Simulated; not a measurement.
**Si: response to strain**

Aim: deform Si (equal xx and yy strain of -3 %) and compute stress, forces and field gradients with LAPW, PAW and all-electron datasets made for the crystal.

Computed with an electronic-structure code (DFT LDA, scalar-relativistic, unless a step's input says otherwise).

## (1) The system as given

It takes space group Fd-3m (No. 227, cubic). The conventional cell has a = 5.431 Å, b = 5.431 Å, c = 5.431 Å, α = 90.00°, β = 90.00°, γ = 90.00°. Around Si (site symmetry -43m) lie 4 Si at 2.35 Å.

Coordinates:

```xyz
2
Lattice="0.0000 2.7155 2.7155 2.7155 0.0000 2.7155 2.7155 2.7155 0.0000" Properties=species:S:1:pos:R:3 pbc="T T T"
Si    2.7155    2.7155    2.7155
Si    4.0732    4.0732    4.0732
```

Atoms are numbered in the order of the input: Si1, Si2.

## (2) The deformed structure

Space group Fd-3m before, I4_1/amd after.

## (3) All-electron LAPW

input.yaml reads:

```yaml
crystal:
  lattice:
    - [0.0, 2.6340059, 2.71547]
    - [2.6340059, 0.0, 2.71547]
    - [2.6340059, 2.6340059, 0.0]
  atoms:
    - { symbol: Si, position: [0.5, 0.5, 0.5] }
    - { symbol: Si, position: [0.75, 0.75, 0.75] }
kpoints:
  mp_grid: { grid: [11, 11, 11] }
  band_path:
    path:
      - [0.0, 0.0, 0.0]
      - [0.0, 0.5, 0.5]
      - [0.25, 0.75, 0.5]
      - [0.0, 0.5, 0.0]
      - [0.0, 0.0, 0.0]
      - [0.5, 0.5, 0.0]
      - [0.3676125, 0.6323875, 0.0]
      - [-0.3676125, 0.3676125, 0.0]
      - [0.0, 0.0, 0.0]
    npoints: 5
scf:
  occupations: { method: fermi_dirac, width: 0.08 }
hamiltonian:
  xc: lda
  pseudopotentials: { kind: all_electron, lapw: { basis_error: 0.00025 } }
output:
  forces: true
  stress: true
  eigenvalues: true
```

Started as:

```sh
> dft run input.yaml --threads 1 --pin off --max-ram 3072MiB --backend cpu --events-out ev --progress --plain --runs-dir out
```

The log of the run (excerpt; [...] marks lines left out):

```text
LAPW: plane waves up to 8.638 Å⁻¹, error target 2.5e-4 eV per atom; small_component_spin mean_spin; Si in spheres of 1.152 Å, 12 of its electrons in bands, Dirac shells []
[...]
Pseudopotentials: kind: all_electron
Pseudopotential: Si, LAPW, valence charge 12, Koelling and Harmon's equation, gaussian nucleus
Functional definition: SPW92
[...]
Crystal: 2 atoms, lattice volume = 37.680 Å³
Basis set: ecut = 284.299051263086 eV, 411 PW (Γ), exchange–correlation at level 2
Bands: 16, of which v1, the nominal top of the filled ones, is band 12 counted from 1 (11 counted from 0)
Symmetry: 16 space group operations
Space group: I41/amd (ITA 141), of the structure as read, at distance tolerance 3.4e-5 Å
k-points: 126 of 1331
[...]
SCF iter   1: F=—  HF=-15730.607681 eV  |F-HF|=—  |Δ(HF+E_count)|=         —  Δρ=4.63e-2  dr2=8.63e-1  ethr=3.59e-3  ⟨swp⟩=2.0  Hψ=14384  notcnv=0
[...]
the basis was enlarged: its passes take 179.2 KiB over the memory plan, 1 of 1 planned eigensolver slots
SCF iter   5: F=-15730.337037 eV  HF=-15730.337037 eV  |F-HF|=1.65e-8  |Δ(HF+E_count)|=   2.51e-6  Δρ=1.51e-5  dr2=9.90e-8  ethr=1.92e-8  ⟨swp⟩=2.1  Hψ=5137  notcnv=0
[...]
NSCF: frozen V_eff on 41 k-points
SCF converged after 5 iterations
Free energy (F): -15730.337037 eV
[...]
E sigma→0 (E₀):  -15730.336481 eV
Entropy (-TS):   -0.001113 eV (-0.556 meV/atom)
Fermi energy:    8.181146 eV
[...]
--- Forces (eV/Å), atoms counted from 1 ---
  atom   1  Si    -0.00000000     0.00000000     0.00000000
  atom   2  Si    -0.00000000     0.00000000     0.00000000
[...]
--- Stress (GPa, compression-positive) ---
        5.644705       0.000000       0.000000
        0.000000       5.644705       0.000000
        0.000000       0.000000       2.602480
  P = ⅓ Tr σ = 4.6306 GPa (46.306 kbar)
--- Band table (eV; the first three rows and the last of 126) ---
  k-point 0: bands = ["-124.7691", "-124.7582", "-81.6107", "-81.6107", "-81.6088", "-81.5894", "-81.5894", "-81.5857", "-4.3729", "7.8654", "8.0932", "8.0932", "10.5395", "10.5395", "10.6431", "11.8897"]
[...]
```

Run time: 29 s. Hardware: 1 thread of Arm Neoverse N1, shared host; peak memory 0.37 GiB.

Read from it: pressure 4.63 GPa; gap 0.21 eV, indirect from Γ to Γ–X.

## (4) PAW on the default files

input.yaml reads:

```yaml
crystal:
  lattice:
    - [0.0, 2.6340059, 2.71547]
    - [2.6340059, 0.0, 2.71547]
    - [2.6340059, 2.6340059, 0.0]
  atoms:
    - { symbol: Si, position: [0.5, 0.5, 0.5] }
    - { symbol: Si, position: [0.75, 0.75, 0.75] }
kpoints:
  mp_grid: { grid: [11, 11, 11] }
scf:
  occupations: { method: fermi_dirac, width: 0.08 }
hamiltonian:
  xc: lda
  pseudopotentials: { kind: paw }
output:
  forces: true
  stress: true
  eigenvalues: true
  efg: { contact_densities: true }
  write_density: true
  write_potential: true
  elf: true
  volumetric_format: npy
```

Started as:

```sh
> dft run input.yaml --threads 1 --pin off --max-ram 3072MiB --backend cpu --events-out ev --progress --plain --runs-dir out
```

The log of the run (excerpt; [...] marks lines left out):

```text
[...]
Pseudopotentials: kind: paw
Pseudopotential: Si, paw, valence charge 4, recommended cutoff 420 eV (normal)
[... 1 set-up line as earlier in the session ...]
[...]
Crystal: 2 atoms, lattice volume = 37.680 Å³
Basis set: ecut = 420 eV, 733 PW (Γ)
Bands: 8, of which v1, the nominal top of the filled ones, is band 4 counted from 1 (3 counted from 0)
[... 2 set-up lines as earlier in the session ...]
k-points: 126 of 1331
[...]
SCF iter   1: F=—  HF=-1217.265755 eV  |F-HF|=—  |Δ(HF+E_count)|=         —  Δρ=4.09e-3  dr2=3.93e-3  ethr=1.77e-3  ⟨swp⟩=5.8  Hψ=8899  notcnv=0
[...]
SCF iter   6: F=-1217.264702 eV  HF=-1217.264702 eV  |F-HF|=1.14e-12  |Δ(HF+E_count)|=   1.28e-9  Δρ=1.10e-7  dr2=1.27e-12  ethr=7.25e-11  ⟨swp⟩=5.0  Hψ=4745  notcnv=0
[...]
SCF converged after 6 iterations
Free energy (F): -1217.264702 eV
[...]
E sigma→0 (E₀):  -1217.264138 eV
Entropy (-TS):   -0.001129 eV (-0.564 meV/atom)
Fermi energy:    6.867888 eV
[...]
--- Forces (eV/Å), atoms counted from 1 ---
  atom   1  Si    -0.00000000    -0.00000000     0.00000000
  atom   2  Si    -0.00000000    -0.00000000     0.00000000
[...]
--- Stress (GPa, compression-positive) ---
        5.720753       0.000000       0.000000
        0.000000       5.720753       0.000000
        0.000000       0.000000       2.687295
  P = ⅓ Tr σ = 4.7096 GPa (47.096 kbar)
--- PAW observables at the nuclei: V_zz in 10²¹ V/m², potentials from the cell's mean, atoms counted from 1 ---
  atom   1  Si V_zz =    -0.019074   η = 0.0000   by run symmetry: allowed
            electrostatic potential = -1359.697640 V   contact ρ = 12691.624995 e/Å³
  atom   2  Si V_zz =    -0.019074   η = 0.0000   by run symmetry: allowed
            electrostatic potential = -1359.697640 V   contact ρ = 12691.624995 e/Å³
--- Band table (eV; the first three rows and the last of 126) ---
  k-point 0: bands = ["-5.6855", "6.5540", "6.7816", "6.7816", "9.2260", "9.2260", "9.3293", "10.5788"]
[...]
```

Wall time 6 s (1 thread of Arm Neoverse N1, shared host); peak memory 0.32 GiB.

In short: pressure 4.71 GPa.

The fields are shown in the conventional cell of this run's space group, carried over from its grid by interpolation.

Density in a lattice plane of the grid's cell (edges 3.73 and 5.43 Å, at 0.000 of the third edge), which holds Si.

Ten even steps from '0' (0.03 e/Å³) to '9' (0.59 e/Å³):
```
0000001111100000
0000000000000000
0000000000000000
1110000000000011
2211000000000112
4432100000001234
6653210000012356
5554321000123455
1245432111234542
0146653222356641
1368875545578863
5689998767899986
6789998656899987
4557886313688755
2235664101466532
1123454212454321
0012345555543210
0001235666532100
0000123444321000
0000011222110000
```
Columns run along the first of these edges and rows up along the second, over one cell in 16 and 20 even steps from the bottom left corner. Atoms in the plane (fractional): Si at (0.00, 0.50), Si at (0.50, 0.25).

ELF in the same plane.

Values, 12 rows by 8 columns:
```
0.03 0.03 0.05 0.10 0.14 0.10 0.05 0.03
0.14 0.10 0.05 0.03 0.03 0.03 0.05 0.10
0.46 0.36 0.15 0.04 0.02 0.04 0.15 0.36
0.63 0.56 0.34 0.10 0.03 0.10 0.34 0.56
0.29 0.33 0.48 0.30 0.14 0.30 0.48 0.33
0.47 0.34 0.77 0.68 0.46 0.68 0.77 0.34
0.29 0.76 0.94 0.86 0.63 0.86 0.94 0.76
0.63 0.86 0.94 0.76 0.29 0.76 0.94 0.86
0.46 0.68 0.77 0.34 0.48 0.34 0.77 0.68
0.14 0.30 0.48 0.33 0.29 0.33 0.48 0.30
0.03 0.10 0.34 0.56 0.63 0.56 0.34 0.10
0.02 0.04 0.15 0.36 0.46 0.36 0.15 0.04
```
Columns run along the first of these edges and rows up along the second, over one cell in 8 and 12 even steps from the bottom left corner. Atoms in the plane (fractional): Si at (0.00, 0.50), Si at (0.50, 0.25).

Both are smooth fields of the valence electrons: close to the nuclei they are not physical.

Maxima of ELF outside the ion cores: 0.95 on the Si–Si line, 1.1 Å from Si.

## (5) All-electron PAW on datasets made for the crystal

input.yaml: that of step 4 with these lines changed.

```diff
@@ -14,3 +14,3 @@
   xc: lda
-  pseudopotentials: { kind: paw }
+  pseudopotentials: { kind: all_electron, datasets: crystal }
 output:
@@ -20,5 +20 @@
   efg: { contact_densities: true }
-  write_density: true
-  write_potential: true
-  elf: true
-  volumetric_format: npy
```

Started as:

```sh
> dft run input.yaml --threads 1 --pin off --max-ram 3072MiB --backend cpu --events-out ev --progress --plain --runs-dir out
```

The log of the run (excerpt; [...] marks lines left out):

```text
[...]
[... 1 set-up line as earlier in the session ...]
Pseudopotential: Si, paw, valence charge 12, recommended cutoff 200 eV (normal), Koelling and Harmon's equation, gaussian nucleus
[... 1 set-up line as earlier in the session ...]
[...]
Crystal: 2 atoms, lattice volume = 37.680 Å³
Basis set: ecut = 200 eV, 259 PW (Γ)
Bands: 8, of which v1, the nominal top of the filled ones, is band 4 counted from 1 (3 counted from 0)
[... 2 set-up lines as earlier in the session ...]
k-points: 126 of 1331
[...]
SCF iter   1: F=—  HF=-15730.554972 eV  |F-HF|=—  |Δ(HF+E_count)|=         —  Δρ=4.93e-2  dr2=9.06e-1  ethr=1.00e-2  ⟨swp⟩=3.2  Hψ=6742  notcnv=1
[...]
SCF iter   6: F=-15730.337182 eV  HF=-15730.337182 eV  |F-HF|=7.76e-9  |Δ(HF+E_count)|=   5.36e-6  Δρ=1.85e-5  dr2=3.13e-8  ethr=6.98e-9  ⟨swp⟩=3.1  Hψ=2038  notcnv=0
[...]
--- Forces (eV/Å), atoms counted from 1 ---
  atom   1  Si     0.00000000    -0.00000000     0.00000000
  atom   2  Si     0.00000000    -0.00000000     0.00000000
[...]
--- Stress (GPa, compression-positive) ---
        5.644871       0.000000       0.000000
        0.000000       5.644871       0.000000
        0.000000       0.000000       2.602970
  P = ⅓ Tr σ = 4.6309 GPa (46.309 kbar)
  It holds what live shells' own plane waves past their cutoff add
--- PAW observables at the nuclei: V_zz in 10²¹ V/m², potentials from the cell's mean, atoms counted from 1 ---
  atom   1  Si V_zz =    -0.009537   η = 0.0000   by run symmetry: allowed
            electrostatic potential = -1356.321688 V   contact ρ = 12700.418462 e/Å³
  atom   2  Si V_zz =    -0.009537   η = 0.0000   by run symmetry: allowed
            electrostatic potential = -1356.321688 V   contact ρ = 12700.418462 e/Å³
--- Band table (eV; the first three rows and the last of 126) ---
  k-point 0: bands = ["-4.3728", "7.8655", "8.0934", "8.0934", "10.5397", "10.5397", "10.6433"]
[...]
```

Wall time 7.7 s (1 thread of Arm Neoverse N1, shared host); peak memory 0.32 GiB.

Read from it: pressure 4.63 GPa.

## (6) Side by side

Stress (GPa, compression positive):

```
          method    xx    yy    zz    yz    xz    xy
            LAPW  5.64  5.64  2.60  0.00  0.00  0.00
             PAW  5.72  5.72  2.69  0.00  0.00  0.00
crystal datasets  5.64  5.64  2.60  0.00  0.00  0.00
```

```
          method  pressure (GPa)  gap on the k mesh (eV)  Vzz Si1 (10²¹ V/m²)  SCF cycles, all passes
            LAPW            4.63                    0.22                    –                       5
             PAW            4.71                       –                -0.02                       6
crystal datasets            4.63                       –                -0.01                       6
```

## (7) What came out

| quantity | value |
| --- | --- |
| pressure | LAPW 4.63, PAW 4.71, crystal datasets 4.63 GPa |
| largest shear or deviatoric stress (LAPW) | 2.03 GPa |

The largest part of the stress beyond the pressure is 2.03 GPa in size, in the zz component; the atoms are carried along and not relaxed. No run of the undeformed cell stands beside it, so the pressure holds what the given cell had before the change. PAW: stress within 0.08 GPa of LAPW. Crystal datasets: stress within 0.01 GPa of LAPW.
